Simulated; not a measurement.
# AlFH4OSi: inputs that go wrong

3 inputs were typed for AlFH4OSi. Each is run as it stands; the log then has to tell whether the result can be used.

Method: the settings change from run to run; program: unnamed code, Gaussian basis.

## (1) The molecule

The structure was relaxed beforehand with PBE0-D4 in a triple-zeta def2 set.

SMILES `O[SiH2][AlH][F]`, 8 atoms, charge 0, spin multiplicity 1.

Atoms are counted from 1 here; the program's logs count them from 0.

Bond lengths: O1–Si2 1.657 Å, O1–H5 0.958 Å, Si2–Al3 2.463 Å, Si2–H6 1.496 Å, Si2–H7 1.488 Å, Al3–F4 1.659 Å, Al3–H8 1.583 Å. Angles: Si2–O1–H5 117.0°, O1–Si2–Al3 111.1°, O1–Si2–H6 111.1°, O1–Si2–H7 106.4°, Al3–Si2–H6 109.9°, Al3–Si2–H7 112.0°, H6–Si2–H7 106.2°, Si2–Al3–F4 113.2°, Si2–Al3–H8 130.3°, F4–Al3–H8 116.4°.

## (2) Try 1

Contents of in.yaml:

```yaml
crystal:
  periodic: [true, true, true]
  atoms:
    - {symbol: O, position_ang: [-0.660184, 1.595376, -0.877577]}
    - {symbol: Si, position_ang: [0.195248, 0.881831, 0.349460]}
    - {symbol: Al, position_ang: [0.316536, -1.559314, 0.043492]}
    - {symbol: F, position_ang: [-0.769898, -2.133508, -1.070782]}
    - {symbol: H, position_ang: [-1.365986, 1.082046, -1.272336]}
    - {symbol: H, position_ang: [-0.406558, 1.199330, 1.681323]}
    - {symbol: H, position_ang: [1.542994, 1.512948, 0.342868]}
    - {symbol: H, position_ang: [1.240049, -2.635709, 0.747652]}
basis:
  gaussian: {orbitals: def2-TZVPP, nuclear_model: gaussian}
hamiltonian: {xc: {name: BHLYP}, dispersion: d4}
output: {forces: true}
```

Launch:

```
dft run in.yaml --threads 2 --pin off --events-out ev --progress --plain --max-ram 4352MiB
```

Output:

```text
Error: YAML parse error: error: line 2 column 3: crystal: missing field `lattice` (a structure is typed as `lattice` and `atoms`, a molecule's as `atoms` in Å alone, or read from a run's directory, `checkpoint`)
 --> <input>:2:3
  |
1 | crystal:
2 |   periodic: [true, true, true]
  |   ^ crystal: missing field `lattice` (a structure is typed as `lattice` and `atoms`, a molecule's as `atoms` in Å alone, or read from a run's directory, `checkpoint`)
3 |   atoms:
4 |     - {symbol: O, position_ang: [-0.660184, 1.595376, -0.877577]}
  |
```

It took 0.05 s on 2 threads of Intel Xeon 6975P-C, shared host.

Diagnosis: The program refused the input. The molecule is marked periodic without a cell. To mend it, set periodic to false, or give a lattice.

## (3) Try 2

Contents of in.yaml:

```yaml
crystal:
  periodic: [false, false, false]
  atoms:
    - {symbol: O, position_ang: [-0.660184, 1.595376, -0.877577]}
    - {symbol: Si, position_ang: [0.195248, 0.881831, 0.349460]}
    - {symbol: Al, position_ang: [0.316536, -1.559314, 0.043492]}
    - {symbol: F, position_ang: [-0.769898, -2.133508, -1.070782]}
    - {symbol: H, position_ang: [-1.365986, 1.082046, -1.272336]}
    - {symbol: H, position_ang: [-0.406558, 1.199330, 1.681323]}
    - {symbol: H, position_ang: [1.542994, 1.512948, 0.342868]}
    - {symbol: H, position_ang: [1.240049, -2.635709, 0.747652]}
basis:
  gaussian: {orbitals: cc-pVTZ, fitting: {mean_field: cc-pVTZ-jkfit}}
hamiltonian: {xc: {name: HF}}
correlation: {method: mp2, frozen_orbitals: {O: 9}}
scf: {lower_state_search: light}
output: {forces: true}
```

Same command.

Output:

```text
Functional definition: HF
  name "HF"
  cite "Fock, Z. Phys. 61, 126 (1930) doi:10.1007/BF01340294"
  parent pbe
  exchange = exact_x
  correlation = 0
Error: "frozen_orbitals" has no count for Si
```

Run time: 0.05 s. Hardware: 2 threads of Intel Xeon 6975P-C, shared host.

**Diagnosis.** Refused before any calculation. Frozen orbitals are typed for one element alone, and the program wants a count for each. Cure: leave frozen_orbitals out, or give every element a count that its core really has.

## (4) Try 3

Contents of in.yaml:

```yaml
crystal:
  periodic: [false, false, false]
  atoms:
    - {symbol: O, position_ang: [-1.452405, 3.509828, -1.930670]}
    - {symbol: Si, position_ang: [0.429546, 1.940028, 0.768813]}
    - {symbol: Al, position_ang: [0.696380, -3.430492, 0.095682]}
    - {symbol: F, position_ang: [-1.693776, -4.693717, -2.355720]}
    - {symbol: H, position_ang: [-3.005169, 2.380501, -2.799138]}
    - {symbol: H, position_ang: [-0.894428, 2.638527, 3.698910]}
    - {symbol: H, position_ang: [3.394588, 3.328485, 0.754310]}
    - {symbol: H, position_ang: [2.728107, -5.798559, 1.644833]}
basis:
  gaussian: {orbitals: aug-cc-pVDZ}
hamiltonian: {xc: {name: B97M-V}}
output: {forces: true}
```

Same command.

Output, cut to the lines that bear on the results:

```text
Functional definition: B97M-V
  name "B97M-V"
  cite "Mardirossian & Head-Gordon, J. Chem. Phys. 142, 074111 (2015) doi:10.1063/1.4907719"
  cite "Becke, J. Chem. Phys. 107, 8554 (1997) doi:10.1063/1.475007"
  cite "Vydrov & Van Voorhis, J. Chem. Phys. 133, 244103 (2010) doi:10.1063/1.3521275"
  # Of w^i u^j: cxij and so on, Table III.
[...]
  gx(w, u) = cx00 + cx01*u + cx02*u^2 + (cx10 + cx11*u)*w
  gss(w, u) = css00 + css02*u^2 + css10*w + (css32*w^3 + css42*w^4)*u^2
  gos(w, u) = cos00 + cos01*u + cos03*u^3 + cos10*w + cos32*w^3*u^2
[...]
      + integral(e_c_pw_mod_opposite_spin*gos(b97_w_opposite, b97_u_opposite)) + vv10(b, c)
1268 factors; their error is unknown
[...]
mean field -19275.27785529 eV, -708.3533959295 hartree, gradient 1.3e-6 eV, S^2 0.000000; 10 other end points of the search recorded, 0 dependent functions left out
[...]
reference -19275.27805058 eV, -708.3534031059 hartree; 24, 24 occupied and 112, 112 virtual orbitals, 1268 factors
Total energy: -19275.27805058 eV, -708.3534031059 hartree
Atom 0 at    -1.452405     3.509828    -1.930670 Å, force    -1.757345    -1.840372    -0.696514 eV/Å
Atom 1 at     0.429546     1.940028     0.768813 Å, force     0.203603     1.046313     0.414665 eV/Å
Atom 2 at     0.696380    -3.430492     0.095682 Å, force    -0.269808    -0.637370    -0.359639 eV/Å
Atom 3 at    -1.693776    -4.693717    -2.355720 Å, force     0.542166     0.298626     0.561203 eV/Å
Atom 4 at    -3.005169     2.380501    -2.799138 Å, force     2.191200     1.536877     1.281238 eV/Å
Atom 5 at    -0.894428     2.638527     3.698910 Å, force     0.447971    -0.236033    -1.003478 eV/Å
Atom 6 at     3.394588     3.328485     0.754310 Å, force    -1.085033    -0.496395     0.008434 eV/Å
Atom 7 at     2.728107    -5.798559     1.644833 Å, force    -0.272753     0.328353    -0.205909 eV/Å
Dipole moment:     0.988811    -0.105481     1.164807 e Å
```

Wall time 48 s (2 threads of Intel Xeon 6975P-C, shared host); peak memory 0.37 GiB.

**Diagnosis.** It ended without an error, which proves nothing about the input. The geometry is stretched to more than twice its size. The shortest distance is 2.11 Å (O1–H5), against 0.96 Å in the relaxed molecule. Its energy is no property of the relaxed molecule. Cure: use the relaxed coordinates.

## (5) How the tries ended

```csv
try,level,ended,cause,time
1,BHLYP/def2-TZVPP,refused,the molecule is marked periodic without a cell,0.05 s
2,MP2/cc-pVTZ,refused,"frozen orbitals are typed for one element alone, and the program wants a count for each",0.05 s
3,B97M-V/aug-cc-pVDZ,converged,the geometry is stretched to more than twice its size,48 s
```

2 refused, 1 converged. A refusal costs next to no computing time. The dangerous case is the input that converges on a wrong geometry, charge, spin, basis or grid: often only a look at the input shows it.
